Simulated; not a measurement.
# TiNi: levels at named points

The task, for TiNi: read the levels at named points of the zone under several functionals.

Method: DFT PBEsol, scalar-relativistic, plane waves, PAW.

That is the level of the relaxation; later steps name their own.

## (1) The structure to begin with

Symmetry: P2_1/m, No. 11, monoclinic system. Conventional cell: a = 2.884 Å, b = 4.106 Å, c = 4.667 Å, α = 90.00°, β = 97.94°, γ = 90.00°. Around Ti (site symmetry m) lie 7 Ni at 2.51 to 2.62 Å and 4 Ti at 2.88 to 2.99 Å. Around Ni (site symmetry m) lie 7 Ti at 2.51 to 2.62 Å and 4 Ni at 2.61 to 2.88 Å.

Structure file:

```cif
data_structure
_symmetry_space_group_name_H-M 'P2_1/m'
_symmetry_Int_Tables_number 11
_cell_length_a 2.8837
_cell_length_b 4.1062
_cell_length_c 4.6674
_cell_angle_alpha 90.000
_cell_angle_beta 97.938
_cell_angle_gamma 90.000
_cell_volume 54.74
loop_
_atom_site_label
_atom_site_type_symbol
_atom_site_symmetry_multiplicity
_atom_site_Wyckoff_symbol
_atom_site_fract_x
_atom_site_fract_y
_atom_site_fract_z
_atom_site_occupancy
Ti1 Ti 2 e 0.41130 0.75000 0.71840 1
Ni1 Ni 2 e 0.96130 0.25000 0.82520 1
```

Source of the structure: the Crystallography Open Database.

## (2) A first look at the start

input.yaml reads:

```yaml
crystal:
  lattice:
    - [2.8837, 0.0, 0.0]
    - [0.0, 4.1062, 0.0]
    - [-0.6445746915, 0.0, 4.6226773873]
  atoms:
    - { symbol: Ti, position: [0.4113, 0.75, 0.7184] }
    - { symbol: Ti, position: [0.5887, 0.25, 0.2816] }
    - { symbol: Ni, position: [0.9613, 0.25, 0.8252] }
    - { symbol: Ni, position: [0.0387, 0.75, 0.1748] }
basis:
  ecutwfc: 420
kpoints:
  mp_grid: { grid: [6, 4, 4] }
hamiltonian:
  xc: pbesol
scf:
  occupations: { method: gaussian, width: 0.1 }
output:
  forces: true
  stress: true
  eigenvalues: true
```

On the command line:

```
$ dft run input.yaml --threads 2 --pin off --max-ram 5120MiB --backend cpu --events-out ev --progress --plain --runs-dir out
```

Output (excerpt; [...] marks lines left out):

```text
Warning: RAYON_NUM_THREADS=2 ignored (pool sized by the plan → 2); use --threads N
[...]
Pseudopotentials: kind: paw
Pseudopotential: Ti, paw, valence charge 12, recommended cutoff 420 eV (normal), Ti.paw
Pseudopotential: Ni, paw, valence charge 18, recommended cutoff 420 eV (normal), Ni.paw
Functional definition: PBEsol
[...]
Crystal: 4 atoms, lattice volume = 54.737 Å³
Basis set: ecut = 420 eV, 1059 PW (Γ), exchange–correlation on 40×60×64 points (8 copies of the dense FFT grid, shifted against one another)
Bands: 36, of which v1, the nominal top of the filled ones, is band 30 counted from 1 (29 counted from 0)
Symmetry: 4 space group operations
Space group: P21/m (ITA 11), of the structure as read, at distance tolerance 3.8e-5 Å
[...]
SCF converged after 7 iterations
Free energy (F): -16559.390048 eV
[...]
E sigma→0 (E₀):  -16559.384949 eV
Entropy (-TS):   -0.010198 eV (-2.549 meV/atom)
Fermi energy:    15.745495 eV
[...]
--- Forces (eV/Å), atoms counted from 1 ---
  atom   1  Ti     0.09880472     0.00000000     0.02886756
  atom   2  Ti    -0.09880472     0.00000000    -0.02886756
  atom   3  Ni    -0.04875797     0.00000000     0.13658069
  atom   4  Ni     0.04875797     0.00000000    -0.13658069
[...]
--- Stress (GPa, compression-positive) ---
       -5.197042       0.000000      -0.670689
        0.000000      -7.047249       0.000000
       -0.670692       0.000000      -5.742006
  P = ⅓ Tr σ = -5.9954 GPa (-59.954 kbar)
--- Band table (eV; the first three rows and the last of 42) ---
[...]
```

Wall time 2.6 s (2 threads of Intel Xeon at 2.70GHz, shared host); peak memory 0.41 GiB.

The probe gives pressure -6.0 GPa, largest force 0.15 eV/Å, gap on this mesh none (metal). By this gap the next run takes a mesh of 14×10×10.

[end of part 1 of 3]
